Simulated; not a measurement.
**In2Se3: debugging inputs**

The task, for In2Se3: alter the input in ways that users do by mistake, and trace each outcome to its cause.

Method: DFT PBEsol, scalar-relativistic, plane waves, PAW.

1 further run of the same task is left out (it didn't finish). Runs told in other sessions of the task aren't counted.

## Step 1: The structure to begin with

Symmetry: P-1, No. 2, triclinic system. The conventional cell has a = 3.975 Å, b = 3.976 Å, c = 9.864 Å, α = 89.81°, β = 89.90°, γ = 60.03°. Around In (site symmetry 1) lie 6 Se at 2.65 to 2.96 Å. Se (site symmetry -1) has 6 In at 2.96 Å in its first shell of neighbours. Around Se (site symmetry 1) lie 3 In at 2.65 Å.

Cell or atoms stand a little off a more symmetric structure (P-3m1 at a tolerance of 0.3 Å), so results at this geometry aren't those of that ideal crystal.

Structure file:

```
CELL_PARAMETERS angstrom
3.97541 0.00000 0.00000
1.98610 3.44403 0.00000
0.01644 0.02833 9.86408
ATOMIC_POSITIONS crystal
In 0.33315 0.33417 0.81037
In 0.66685 0.66583 0.18963
Se 0.00000 0.00000 0.00000
Se 0.33344 0.33118 0.32365
Se 0.66656 0.66882 0.67635
```

Source of the structure: the Materials Project (structure only). It is taken as it stands there.

## Step 2: The base run, which the others are set against

Input file input.yaml:

```yaml
crystal:
  lattice:
    - [3.9754087609, 0.0, 0.0]
    - [1.986098734, 3.4440312671, 0.0]
    - [0.0164400351, 0.028333768, 9.864078364]
  atoms:
    - { symbol: In, position: [0.33315194, 0.33416877, 0.8103707] }
    - { symbol: In, position: [0.66684806, 0.66583123, 0.1896293] }
    - { symbol: Se, position: [0.0, 0.0, 0.0] }
    - { symbol: Se, position: [0.3334388, 0.33118431, 0.32365472] }
    - { symbol: Se, position: [0.6665612, 0.66881569, 0.67634528] }
basis:
  ecutwfc: 420
kpoints:
  mp_grid: { grid: [10, 10, 4] }
hamiltonian:
  xc: pbesol
scf:
  occupations: { method: gaussian, width: 0.01 }
output:
  forces: true
  stress: true
  eigenvalues: true
  populations: true
  write_density: true
  write_potential: true
  elf: true
  volumetric_format: npy
```

Its results, from an earlier run: -5465.1588 eV/atom at zero smearing, pressure -1.01 GPa, largest force 0.119 eV/Å, gap on the mesh 0.19 eV, in 7 SCF cycles and 27 s.

Besides its fault, a trial may differ from the base in small things (no populations, a cap on cycles, a coarser mesh, a wider smearing) that keep it short.

## Step 3: Trial 1: the input is changed

Input file input.yaml:

```yaml
crystal:
  lattice:
    - [3.9754087609, 0.0, 0.0]
    - [1.986098734, 3.4440312671, 0.0]
    - [0.0164400351, 0.028333768, 9.864078364]
  atoms:
    - { symbol: In, position: [0.2828207124, 0.3363345795, 0.8298672433] }
    - { symbol: In, position: [0.6484221511, 0.7408216039, 0.1823156454] }
    - { symbol: Se, position: [0.0039390359, -0.0100919897, -0.0132246798] }
    - { symbol: Se, position: [0.3957641543, 0.2699631658, 0.3180983657] }
    - { symbol: Se, position: [0.5950710789, 0.6726963452, 0.6771394939] }
basis:
  ecutwfc: 420
kpoints:
  mp_grid: { grid: [6, 6, 2] }
hamiltonian:
  xc: pbesol
scf:
  occupations: { method: gaussian, width: 0.01 }
output:
  forces: true
  stress: true
  eigenvalues: true
relax:
  adjacent_minimum: "off"
  f_tol: 0.005
  max_steps: 1
  cell: { stress_tol: 0.05 }
```

Command:

```console
> dft run input.yaml --threads 1 --pin off --max-ram 2560MiB --backend cpu --events-out ev --progress --plain --runs-dir out
```

What it wrote:

```text
Warning: RAYON_NUM_THREADS=1 ignored (pool sized by the plan → 1); use --threads N
Engine: dft, x86_64-unknown-linux-gnu
Pseudopotentials: kind: paw
Pseudopotential: In, paw, valence charge 13, recommended cutoff 420 eV (normal), In.paw
Pseudopotential: Se, paw, valence charge 16, recommended cutoff 420 eV (normal), Se.paw
Functional definition: PBEsol
  exchange = pbesol_x
  correlation = pbesol_c
Crystal: 5 atoms, lattice volume = 135.053 Å³
Basis set: ecut = 420 eV, 2667 PW (Γ), exchange–correlation on 54×54×144 points (8 copies of the dense FFT grid, shifted against one another)
Bands: 45, of which v1, the nominal top of the filled ones, is band 37 counted from 1 (36 counted from 0)
Symmetry: 1 space group operations
Space group: P1 (ITA 1), of the structure as read, at distance tolerance 5.1e-5 Å
k-points: 40 of 72 (time reversal used)
Non-local potential: In, projectors of the file, l = 0: 2, l = 1: 2, l = 2: 2, l = 3: 2
Non-local potential: Se, projectors of the file, l = 0: 2, l = 1: 2, l = 2: 3, l = 3: 1
PAW form: soft (Blöchl's): semilocal exchange-correlation on the pseudo side does not see the compensation charge
PAW frozen core: In, regenerated for the run's functional, and the local potential with it (the file was generated under x = pbe(κ = 0.804, μ = 0.2195149727645171), c = pbe(β = 0.06672455060314922))
PAW frozen core: Se, regenerated for the run's functional, and the local potential with it (the file was generated under x = pbe(κ = 0.804, μ = 0.2195149727645171), c = pbe(β = 0.06672455060314922))
PAW one-centre angular grid: In, 590 points (default); XC on 64 Gauss nodes
PAW one-centre angular grid: Se, 590 points (default); XC on 64 Gauss nodes
Initial density: superposition of atomic densities (neutral atoms: chi_scale 0, normalization atom), corrected by the library's trained network
Initial wavefunctions: pseudopotential atomic-orbital guess
Functional: x = pbesol(κ = 0.804, μ = 0.12345679012345678), c = pbesol(β = 0.046)
SCF iter   1: F=—  HF=-27324.777466 eV  |F-HF|=—  |Δ(HF+E_count)|=         —  Δρ=3.99e-3  dr2=3.12e-2  ethr=1.77e-3  ⟨swp⟩=6.5  Hψ=7352  notcnv=0
preconditioner: auto → LDOS  [metal: Δε(μ)=0.007 eV  Ē_g=13.870 eV  σ=0.010 eV  W_gap=0.38  n_scr=36 (ndim 8)  ℏωp=21.2 eV  f_vac=0.124  D(μ)=2.78/eV (n_scr^D=12)  β→1.0]
SCF iter   2: F=—  HF=-27324.774760 eV  |F-HF|=—  |Δ(HF+E_count)|=   2.71e-3  Δρ=2.82e-3  dr2=2.11e-2  ethr=4.21e-5  ⟨swp⟩=4.0  Hψ=4046  notcnv=0  defer=88
SCF iter   3: F=—  HF=-27324.769123 eV  |F-HF|=—  |Δ(HF+E_count)|=   5.64e-3  Δρ=4.53e-4  dr2=1.04e-3  ethr=2.86e-5  ⟨swp⟩=2.8  Hψ=2882  notcnv=0  defer=88
SCF iter   4: F=—  HF=-27324.768970 eV  |F-HF|=—  |Δ(HF+E_count)|=   1.53e-4  Δρ=1.65e-4  dr2=5.48e-5  ethr=1.40e-6  ⟨swp⟩=2.0  Hψ=3422  notcnv=0  defer=88
SCF iter   5: F=—  HF=-27324.768967 eV  |F-HF|=—  |Δ(HF+E_count)|=   3.13e-6  Δρ=4.68e-5  dr2=4.33e-6  ethr=7.40e-8  ⟨swp⟩=2.0  Hψ=2593  notcnv=0  defer=88
SCF iter   6: F=—  HF=-27324.768967 eV  |F-HF|=—  |Δ(HF+E_count)|=   2.18e-7  Δρ=1.55e-5  dr2=4.72e-7  ethr=5.85e-9  ⟨swp⟩=2.0  Hψ=2777  notcnv=0  defer=88
SCF iter   7: F=—  HF=-27324.768967 eV  |F-HF|=—  |Δ(HF+E_count)|=   2.76e-8  Δρ=3.87e-6  dr2=2.33e-8  ethr=6.38e-10  ⟨swp⟩=2.0  Hψ=3178  notcnv=0  defer=88
SCF iter   8: F=—  HF=-27324.768967 eV  |F-HF|=—  |Δ(HF+E_count)|=   5.05e-9  Δρ=1.06e-6  dr2=2.71e-9  ethr=3.14e-11  ⟨swp⟩=2.0  Hψ=3193  notcnv=0  defer=88
SCF iter   9: F=—  HF=-27324.768967 eV  |F-HF|=—  |Δ(HF+E_count)|=  6.15e-10  Δρ=3.43e-7  dr2=2.90e-10  ethr=3.66e-12  ⟨swp⟩=2.3  Hψ=2439  notcnv=0  defer=88
SCF iter  10: F=—  HF=-27324.768967 eV  |F-HF|=—  |Δ(HF+E_count)|=  5.09e-11  Δρ=1.39e-7  dr2=6.06e-11  ethr=1.00e-12  ⟨swp⟩=9.2  Hψ=7821  notcnv=0
SCF iter  11: F=-27324.768967 eV  HF=-27324.768967 eV  |F-HF|=3.64e-12  |Δ(HF+E_count)|=  3.64e-12  Δρ=3.42e-8  dr2=3.57e-12  ethr=1.00e-12  ⟨swp⟩=4.0  Hψ=5442  notcnv=0
SCF 1 converged in 11 iterations: F = -27324.768967 eV  dr2 = 3.57e-12
relax step   1: F+E_penalty+E_count = -27324.76896746 eV  Δ(F+E_penalty+E_count) = +0.000e0 eV  max|allowed force component| = 3.914e0 eV/Å  Δτ_max = 0.0000 Å  P = +2.409 GPa  Ω = 135.053 Å³  (11 SCF iters, accepted)
Step failed. What follows is not a result of the run: it is the report of the last solve that finished, which converged after 11 SCF iterations.
Free energy (F): -27324.768967 eV
Harris-Foulkes:  -27324.768967 eV  (|F-HF|=3.64e-12)
Internal energy: -27324.768782 eV  (E = F + TS)
E sigma→0 (E₀):  -27324.768875 eV
Entropy (-TS):   -0.000185 eV (-0.037 meV/atom)
Fermi energy:    7.201211 eV
--- Per-component energies (eV) ---
  E_band       = -1279.998874
  E_kinetic    = 844.455615
  E_local      = -10965.913707  (includes V_loc(G=0)·N_el)
  E_nonlocal   = -1039.367478
  E_hartree    = 5164.997413
  E_xc         = -736.396693
  E_vxc        = -493.429989  (∫ρ·V_xc dr)
  E_paw        = -13774.103592  (= ΣΔE_a)
  E_vpaw       = 44.263560  (= ΣTr[D̂ρ^β])
  E_aug_tail   = -0.001721  (compensation charges beyond the density's cutoff)
  E_ewald      = -6821.935776
  E_core_change = 3.497156  (= ΣΔE_core)
  E_smearing   = -0.000185  (= −TS)
  E_closure    = -0.000000  (closes the sum)
  Σ components = -27324.768967   (vs F -27324.768967, Δ=0.00e0)
--- Forces (eV/Å), atoms counted from 1 ---
  atom   1  In     0.20070346     0.16766218    -1.79689365
  atom   2  In    -0.20332607    -3.79717956    -1.64266719
  atom   3  Se    -0.25455210    -0.25503188     1.01931008
  atom   4  Se    -0.00167429     3.91416403     1.86583149
  atom   5  Se     0.25884914    -0.02961478     0.55441935
  max |Σ_I F_I| component: 1.51e-7 eV/Å
--- Stress (GPa, compression-positive) ---
       -1.793437       0.404955      -1.798461
        0.404955       4.825366       6.248679
       -1.798461       6.248679       4.194735
  P = ⅓ Tr σ = 2.4089 GPa (24.089 kbar)
--- Band table (eV; the first three rows and the last of 40) ---
  k-point 0: bands = ["-40.2188", "-40.2099", "-40.1957", "-40.1665", "-40.1632", "-39.7563", "-39.7241", "-39.7175", "-39.6541", "-39.6533", "-39.2836", "-39.2820", "-39.2684", "-39.2560", "-39.2526", "-7.7615", "-7.2349", "-7.2023", "-7.1415", "-7.0995", "-6.9681", "-6.8702", "-6.8263", "-6.7700", "-6.7604", "-6.4234", "-5.3323", "-4.7968", "1.5751", "3.5166", "5.6725", "6.0949", "6.1199", "6.8309", "7.0440", "7.1989", "7.2819", "7.8330", "9.5814", "10.2924", "11.4955", "12.0992", "12.4241", "13.2395", "14.0055"]
  k-point 1: bands = ["-40.2188", "-40.2099", "-40.1957", "-40.1665", "-40.1632", "-39.7563", "-39.7241", "-39.7175", "-39.6541", "-39.6533", "-39.2836", "-39.2820", "-39.2684", "-39.2560", "-39.2526", "-7.7615", "-7.2347", "-7.2023", "-7.1415", "-7.0995", "-6.9673", "-6.8702", "-6.8263", "-6.7700", "-6.7604", "-6.4148", "-5.3938", "-4.7342", "1.4165", "3.9914", "5.6619", "5.8209", "6.0945", "6.2758", "7.0435", "7.1919", "7.2792", "8.7123", "9.3622", "10.2244", "11.4747", "12.1006", "12.4543", "13.3414", "14.0315"]
  k-point 2: bands = ["-40.2188", "-40.2099", "-40.1957", "-40.1665", "-40.1631", "-39.7563", "-39.7241", "-39.7174", "-39.6541", "-39.6533", "-39.2835", "-39.2820", "-39.2684", "-39.2561", "-39.2525", "-7.8145", "-7.2181", "-7.1863", "-7.1382", "-7.1081", "-7.0409", "-6.8862", "-6.8138", "-6.7785", "-6.7533", "-6.2077", "-5.0910", "-4.5602", "1.6637", "3.1085", "4.6454", "5.1887", "5.5329", "6.0313", "6.7170", "6.8539", "7.1061", "8.9854", "9.6283", "11.0845", "11.9864", "12.1795", "12.7847", "13.4968", "13.8652"]
  k-point 39: bands = ["-40.2188", "-40.2096", "-40.1957", "-40.1665", "-40.1631", "-39.7562", "-39.7240", "-39.7175", "-39.6541", "-39.6531", "-39.2834", "-39.2819", "-39.2684", "-39.2561", "-39.2524", "-7.8694", "-7.4004", "-7.2343", "-7.1738", "-7.1223", "-7.0584", "-6.8322", "-6.8030", "-6.7468", "-6.7148", "-5.2492", "-4.4753", "-3.8385", "0.6917", "2.1449", "2.7978", "4.3769", "4.6872", "4.9774", "5.8323", "6.7208", "6.9634", "7.3901", "9.5586", "10.3768", "11.8437", "12.5862", "13.1312", "13.3102", "15.0095"]
End of that report.
Error: variable-cell relaxation did not converge after 1 steps: max|allowed force component| = 3.91e0 eV/Å (threshold 5.0e-3), largest principal stress residual = 1.08e1 GPa on the free part of the cell (threshold 5.0e-2). Raise `relax.max_steps` over both its present limit and 1, loosen the thresholds, or start from a cell closer to the target (`relax.cell.p_target` or `relax.cell.sigma_target`). Where this run's directory can be resumed (`checkpoint.write`), a resume goes on for up to `relax.max_steps` more
```

Run time: 9.4 s. Hardware: 1 thread of AMD EPYC 9R45 (Zen 5), shared host; peak memory 0.53 GiB.

**Diagnosis.** The run did not converge. The fault is a relaxation cut at too few steps. Forces or stress still stood over their tolerances at the last step allowed. The cure is more steps.

[end of part 1 of 3]
